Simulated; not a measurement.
# CH4BBrOSi: Born-Oppenheimer dynamics

What does CH4BBrOSi do in its first 25 fs with a Langevin thermostat, with the temperature set to 1000 K?

Computed with an electronic-structure code, Gaussian basis. Level: BLYP/6-31G*.

## 1. The relaxed structure

An earlier PBE0-D4 in a triple-zeta def2 set relaxation fixed the geometry.

SMILES `B[SiH](Br)C=O`, 9 atoms, charge 0, spin multiplicity 1.

Atoms are counted from 1 here; the program's logs count them from 0.

Bond lengths: B1–Si2 2.001 Å, B1–H6 1.192 Å, B1–H7 1.194 Å, Si2–Br3 2.230 Å, Si2–C4 1.940 Å, Si2–H8 1.487 Å, C4–O5 1.201 Å, C4–H9 1.115 Å. Angles: Si2–B1–H6 122.5°, Si2–B1–H7 118.0°, H6–B1–H7 119.5°, B1–Si2–Br3 114.5°, B1–Si2–C4 109.9°, B1–Si2–H8 111.0°, Br3–Si2–C4 106.7°, Br3–Si2–H8 108.2°, C4–Si2–H8 106.1°, Si2–C4–O5 120.4°, Si2–C4–H9 118.8°, O5–C4–H9 120.9°.

## 2. Dynamics

in.yaml

```yaml
crystal:
  periodic: [false, false, false]
  atoms:
    - {symbol: B, position_ang: [0.137964, 1.416442, 0.948037]}
    - {symbol: Si, position_ang: [-0.171044, -0.489492, 0.421621]}
    - {symbol: Br, position_ang: [1.264734, -1.940938, 1.318676]}
    - {symbol: C, position_ang: [-0.023238, -0.676106, -1.503436]}
    - {symbol: O, position_ang: [-0.741824, -0.047715, -2.231667]}
    - {symbol: H, position_ang: [0.923567, 1.729543, 1.788260]}
    - {symbol: H, position_ang: [-0.488740, 2.262855, 0.385183]}
    - {symbol: H, position_ang: [-1.549861, -0.921756, 0.773649]}
    - {symbol: H, position_ang: [0.737041, -1.379235, -1.917423]}
basis:
  gaussian: {orbitals: "6-31G*"}
hamiltonian: {xc: {name: BLYP}}
md: {timestep: 0.5 fs, n_steps: 50, ensemble: nvt_langevin, temperature: 1000, initial_velocities: maxwell_boltzmann, friction: 0.01, seed: 332}
```

Command:

```console
dft run in.yaml --threads 4 --pin off --events-out ev --progress --plain --max-ram 10444MiB
```

Standard output:

```text
Functional definition: BLYP
  name "BLYP"
  cite "Becke, Phys. Rev. A 38, 3098 (1988) doi:10.1103/PhysRevA.38.3098"
  cite "Lee, Yang & Parr, Phys. Rev. B 37, 785 (1988) doi:10.1103/PhysRevB.37.785"
  parameter beta = 0.0042
  parameter a = 0.04918
  parameter b = 0.132
  parameter c = 0.2533
  parameter d = 0.349
  exchange = b88_x(beta = beta)
  correlation = lyp_c(a = a, b = b, c = c, d = d)
1175 factors; their error is unknown
mean field evaluation 1: about -81735.1169 eV, gradient 4.5e1 eV
mean field evaluation 2: about -81677.8418 eV, gradient 1.4e2 eV
mean field evaluation 4: about -81739.4982 eV, gradient 6.2e0 eV
mean field evaluation 8: about -81739.6343 eV, gradient 2.1e-1 eV
mean field evaluation 16: about -81739.5523 eV, gradient 1.1e-3 eV
mean field -81739.55231810 eV, -3003.8731426316 hartree, gradient 2.5e-5 eV, S^2 0.000000; 0 other end points of the search recorded, 0 dependent functions left out
the calculation of the forces begins
reference -81739.55264364 eV, -3003.8731545950 hartree; 36, 36 occupied and 71, 71 virtual orbitals, 1175 factors
md step     0: t =     0.00 fs  T =   888.9 K  F+E_penalty+E_count = -81739.55231810 eV  E_kin = 1.034080 eV  (30 SCF iters)
these checks for a lower state are left out or cut short: starts, cluster_reference, orbital_swaps, neighbouring_geometries, increment
1175 factors; their error is unknown
mean field -81739.56023617 eV, -3003.8734336154 hartree, gradient 1.5e-5 eV, S^2 0.000000; 0 other end points of the search recorded, 0 dependent functions left out
the calculation of the forces begins
reference -81739.56056249 eV, -3003.8734456076 hartree; 36, 36 occupied and 71, 71 virtual orbitals, 1175 factors
md step     1: t =     0.50 fs  T =   872.0 K  F+E_penalty+E_count = -81739.56023617 eV  E_kin = 1.014393 eV  (32 SCF iters)
these checks for a lower state are left out or cut short: starts, cluster_reference, orbital_swaps, neighbouring_geometries, increment
1175 factors; their error is unknown
mean field evaluation 32: about -81739.5375 eV, gradient 1.0e-3 eV
mean field -81739.53751765 eV, -3003.8725987253 hartree, gradient 1.6e-5 eV, S^2 0.000000; 0 other end points of the search recorded, 0 dependent functions left out
the calculation of the forces begins
reference -81739.53784477 eV, -3003.8726107466 hartree; 36, 36 occupied and 71, 71 virtual orbitals, 1175 factors
md step     2: t =     1.00 fs  T =   868.4 K  F+E_penalty+E_count = -81739.53751765 eV  E_kin = 1.010200 eV  (31 SCF iters)
[... from here on, the SCF cycles and remarks between the steps are left out ...]
md step     3: t =     1.50 fs  T =   858.8 K  F+E_penalty+E_count = -81739.49099383 eV  E_kin = 0.999056 eV  (31 SCF iters)
md step     4: t =     2.00 fs  T =   816.2 K  F+E_penalty+E_count = -81739.42861693 eV  E_kin = 0.949473 eV  (32 SCF iters)
md step     5: t =     2.50 fs  T =   836.4 K  F+E_penalty+E_count = -81739.35720429 eV  E_kin = 0.972995 eV  (32 SCF iters)
md step     6: t =     3.00 fs  T =   784.9 K  F+E_penalty+E_count = -81739.28458528 eV  E_kin = 0.913127 eV  (32 SCF iters)
md step     7: t =     3.50 fs  T =   631.4 K  F+E_penalty+E_count = -81739.22626621 eV  E_kin = 0.734584 eV  (32 SCF iters)
md step     8: t =     4.00 fs  T =   573.3 K  F+E_penalty+E_count = -81739.19096179 eV  E_kin = 0.666964 eV  (32 SCF iters)
md step     9: t =     4.50 fs  T =   541.9 K  F+E_penalty+E_count = -81739.17977377 eV  E_kin = 0.630372 eV  (32 SCF iters)
md step    10: t =     5.00 fs  T =   541.8 K  F+E_penalty+E_count = -81739.19347287 eV  E_kin = 0.630342 eV  (32 SCF iters)
md step    11: t =     5.50 fs  T =   565.3 K  F+E_penalty+E_count = -81739.22467182 eV  E_kin = 0.657647 eV  (32 SCF iters)
md step    12: t =     6.00 fs  T =   586.2 K  F+E_penalty+E_count = -81739.26530843 eV  E_kin = 0.681987 eV  (32 SCF iters)
md step    13: t =     6.50 fs  T =   701.6 K  F+E_penalty+E_count = -81739.30533357 eV  E_kin = 0.816225 eV  (32 SCF iters)
md step    14: t =     7.00 fs  T =   733.4 K  F+E_penalty+E_count = -81739.32610324 eV  E_kin = 0.853204 eV  (32 SCF iters)
md step    15: t =     7.50 fs  T =   741.6 K  F+E_penalty+E_count = -81739.31314813 eV  E_kin = 0.862763 eV  (32 SCF iters)
md step    16: t =     8.00 fs  T =   668.1 K  F+E_penalty+E_count = -81739.26381436 eV  E_kin = 0.777262 eV  (32 SCF iters)
md step    17: t =     8.50 fs  T =   598.0 K  F+E_penalty+E_count = -81739.18319661 eV  E_kin = 0.695717 eV  (32 SCF iters)
md step    18: t =     9.00 fs  T =   524.1 K  F+E_penalty+E_count = -81739.09111337 eV  E_kin = 0.609699 eV  (31 SCF iters)
md step    19: t =     9.50 fs  T =   447.9 K  F+E_penalty+E_count = -81739.01633049 eV  E_kin = 0.521103 eV  (32 SCF iters)
md step    20: t =    10.00 fs  T =   378.6 K  F+E_penalty+E_count = -81738.97789051 eV  E_kin = 0.440401 eV  (32 SCF iters)
md step    21: t =    10.50 fs  T =   390.0 K  F+E_penalty+E_count = -81738.97848352 eV  E_kin = 0.453699 eV  (32 SCF iters)
md step    22: t =    11.00 fs  T =   439.3 K  F+E_penalty+E_count = -81739.00723960 eV  E_kin = 0.511047 eV  (32 SCF iters)
md step    23: t =    11.50 fs  T =   473.9 K  F+E_penalty+E_count = -81739.05102350 eV  E_kin = 0.551279 eV  (32 SCF iters)
md step    24: t =    12.00 fs  T =   506.6 K  F+E_penalty+E_count = -81739.09650449 eV  E_kin = 0.589301 eV  (32 SCF iters)
md step    25: t =    12.50 fs  T =   585.8 K  F+E_penalty+E_count = -81739.13406961 eV  E_kin = 0.681504 eV  (32 SCF iters)
md step    26: t =    13.00 fs  T =   597.4 K  F+E_penalty+E_count = -81739.15178433 eV  E_kin = 0.695024 eV  (32 SCF iters)
md step    27: t =    13.50 fs  T =   587.4 K  F+E_penalty+E_count = -81739.14478709 eV  E_kin = 0.683356 eV  (32 SCF iters)
md step    28: t =    14.00 fs  T =   580.0 K  F+E_penalty+E_count = -81739.11661251 eV  E_kin = 0.674768 eV  (32 SCF iters)
md step    29: t =    14.50 fs  T =   496.7 K  F+E_penalty+E_count = -81739.07734655 eV  E_kin = 0.577877 eV  (32 SCF iters)
md step    30: t =    15.00 fs  T =   488.6 K  F+E_penalty+E_count = -81739.03251246 eV  E_kin = 0.568356 eV  (32 SCF iters)
md step    31: t =    15.50 fs  T =   429.9 K  F+E_penalty+E_count = -81738.98914904 eV  E_kin = 0.500132 eV  (32 SCF iters)
md step    32: t =    16.00 fs  T =   414.3 K  F+E_penalty+E_count = -81738.95886451 eV  E_kin = 0.481953 eV  (32 SCF iters)
md step    33: t =    16.50 fs  T =   399.0 K  F+E_penalty+E_count = -81738.94727263 eV  E_kin = 0.464189 eV  (32 SCF iters)
md step    34: t =    17.00 fs  T =   407.5 K  F+E_penalty+E_count = -81738.95605324 eV  E_kin = 0.474106 eV  (32 SCF iters)
md step    35: t =    17.50 fs  T =   440.8 K  F+E_penalty+E_count = -81738.98092096 eV  E_kin = 0.512843 eV  (32 SCF iters)
md step    36: t =    18.00 fs  T =   446.1 K  F+E_penalty+E_count = -81739.01543793 eV  E_kin = 0.518940 eV  (32 SCF iters)
md step    37: t =    18.50 fs  T =   506.8 K  F+E_penalty+E_count = -81739.05589855 eV  E_kin = 0.589558 eV  (32 SCF iters)
md step    38: t =    19.00 fs  T =   578.6 K  F+E_penalty+E_count = -81739.09241741 eV  E_kin = 0.673059 eV  (31 SCF iters)
md step    39: t =    19.50 fs  T =   602.4 K  F+E_penalty+E_count = -81739.11105182 eV  E_kin = 0.700820 eV  (32 SCF iters)
md step    40: t =    20.00 fs  T =   608.1 K  F+E_penalty+E_count = -81739.10578323 eV  E_kin = 0.707435 eV  (32 SCF iters)
md step    41: t =    20.50 fs  T =   605.9 K  F+E_penalty+E_count = -81739.08316026 eV  E_kin = 0.704906 eV  (32 SCF iters)
md step    42: t =    21.00 fs  T =   573.2 K  F+E_penalty+E_count = -81739.05438115 eV  E_kin = 0.666799 eV  (32 SCF iters)
md step    43: t =    21.50 fs  T =   532.6 K  F+E_penalty+E_count = -81739.03549305 eV  E_kin = 0.619604 eV  (32 SCF iters)
md step    44: t =    22.00 fs  T =   537.3 K  F+E_penalty+E_count = -81739.03277182 eV  E_kin = 0.625111 eV  (32 SCF iters)
md step    45: t =    22.50 fs  T =   568.8 K  F+E_penalty+E_count = -81739.04144171 eV  E_kin = 0.661755 eV  (32 SCF iters)
md step    46: t =    23.00 fs  T =   577.0 K  F+E_penalty+E_count = -81739.05687001 eV  E_kin = 0.671225 eV  (30 SCF iters)
md step    47: t =    23.50 fs  T =   599.8 K  F+E_penalty+E_count = -81739.07346873 eV  E_kin = 0.697820 eV  (32 SCF iters)
md step    48: t =    24.00 fs  T =   565.0 K  F+E_penalty+E_count = -81739.09049846 eV  E_kin = 0.657280 eV  (32 SCF iters)
md step    49: t =    24.50 fs  T =   520.6 K  F+E_penalty+E_count = -81739.10610247 eV  E_kin = 0.605606 eV  (32 SCF iters)
these checks for a lower state are left out or cut short: starts, cluster_reference, orbital_swaps, neighbouring_geometries, increment
1175 factors; their error is unknown
mean field -81739.12051060 eV, -3003.8572739988 hartree, gradient 1.5e-5 eV, S^2 0.000000; 0 other end points of the search recorded, 0 dependent functions left out
the calculation of the forces begins
reference -81739.12084050 eV, -3003.8572861224 hartree; 36, 36 occupied and 71, 71 virtual orbitals, 1175 factors
1175 factors; their error is unknown
mean field evaluation 416: about -81739.1205 eV, gradient 1.5e-5 eV
mean field -81739.12051060 eV, -3003.8572739988 hartree, gradient 1.5e-5 eV, S^2 0.000000; 1 other end points of the search recorded, 0 dependent functions left out
the calculation of the forces begins
reference -81739.12084050 eV, -3003.8572861224 hartree; 36, 36 occupied and 71, 71 virtual orbitals, 1175 factors
md step    50: t =    25.00 fs  T =   532.5 K  F+E_penalty+E_count = -81739.12051060 eV  E_kin = 0.619435 eV  (31 SCF iters)
Total energy: -81739.12084050 eV, -3003.8572861224 hartree
Atom 0 at     0.209127     1.360619     1.161153 Å, force    -0.580486     1.194569    -1.337144 eV/Å
Atom 1 at    -0.312853    -0.383843     0.320411 Å, force     0.771497    -0.268713     1.908758 eV/Å
Atom 2 at     1.256567    -1.888203     1.376365 Å, force    -0.891793     0.360943    -0.455151 eV/Å
Atom 3 at    -0.147825    -0.730522    -1.502942 Å, force     1.273146    -0.379199    -1.633473 eV/Å
Atom 4 at    -0.640584     0.067112    -2.289318 Å, force    -0.475947     0.161527    -0.245202 eV/Å
Atom 5 at     0.928165     1.366712     2.038333 Å, force     1.058251    -0.441267     1.544786 eV/Å
Atom 6 at    -0.077120     2.513008     0.891709 Å, force    -0.340130    -0.504435    -0.396952 eV/Å
Atom 7 at    -1.756797    -0.533654     0.637988 Å, force    -0.247164    -0.411829     0.193844 eV/Å
Atom 8 at     0.537252    -1.565802    -1.906491 Å, force    -0.567374     0.288404     0.420534 eV/Å
Dipole moment:    -0.130157     0.141445     0.006399 e Å
```

It took 44 s on 4 threads of Intel Xeon Platinum 8488C, shared host.

## 3. The trajectory

Every 4 steps, with energies from the start:

| time (fs) | T (K) | potential (meV) | B1–H6 (Å) |
| --- | --- | --- | --- |
| 0.0 | 889 | 0.0 | 1.192 |
| 2.0 | 816 | 123.7 | 1.267 |
| 4.0 | 573 | 361.4 | 1.317 |
| 6.0 | 586 | 287.0 | 1.284 |
| 8.0 | 668 | 288.5 | 1.181 |
| 10.0 | 379 | 574.4 | 1.114 |
| 12.0 | 507 | 455.8 | 1.131 |
| 14.0 | 580 | 435.7 | 1.218 |
| 16.0 | 414 | 593.5 | 1.287 |
| 18.0 | 446 | 536.9 | 1.297 |
| 20.0 | 608 | 446.5 | 1.244 |
| 22.0 | 537 | 519.5 | 1.167 |
| 24.0 | 565 | 461.8 | 1.124 |

Positions (Å) and forces (eV/Å) at 25.0 fs:

```xyz
9

B     0.209    1.361    1.161   -0.580    1.195   -1.337
Si   -0.313   -0.384    0.320    0.771   -0.269    1.909
Br    1.257   -1.888    1.376   -0.892    0.361   -0.455
C    -0.148   -0.731   -1.503    1.273   -0.379   -1.633
O    -0.641    0.067   -2.289   -0.476    0.162   -0.245
H     0.928    1.367    2.038    1.058   -0.441    1.545
H    -0.077    2.513    0.892   -0.340   -0.504   -0.397
H    -1.757   -0.534    0.638   -0.247   -0.412    0.194
H     0.537   -1.566   -1.906   -0.567    0.288    0.421
```

## 4. Summary of results

| quantity | value |
| --- | --- |
| length | 50 steps of 0.5 fs |
| temperature, first and last frame | 889, 532 K |
| temperature, second half | mean 530 K, from 399 to 608 K |
| swing of the potential | 613 meV |
| range of B1–H6 | 1.111 to 1.317 Å |

What this shows: From 889 K at the start the temperature swings between 379 and 889 K: with 9 atoms it has no steady value yet; energy flows between kinetic and potential parts, and any thermostat adds or takes heat. The first value differs from the one set because the log counts other degrees of freedom than the draw of velocities did. B1–H6 swings as far as any bond, by 0.21 Å; no bond breaks. A run of 25 fs gives no averages.
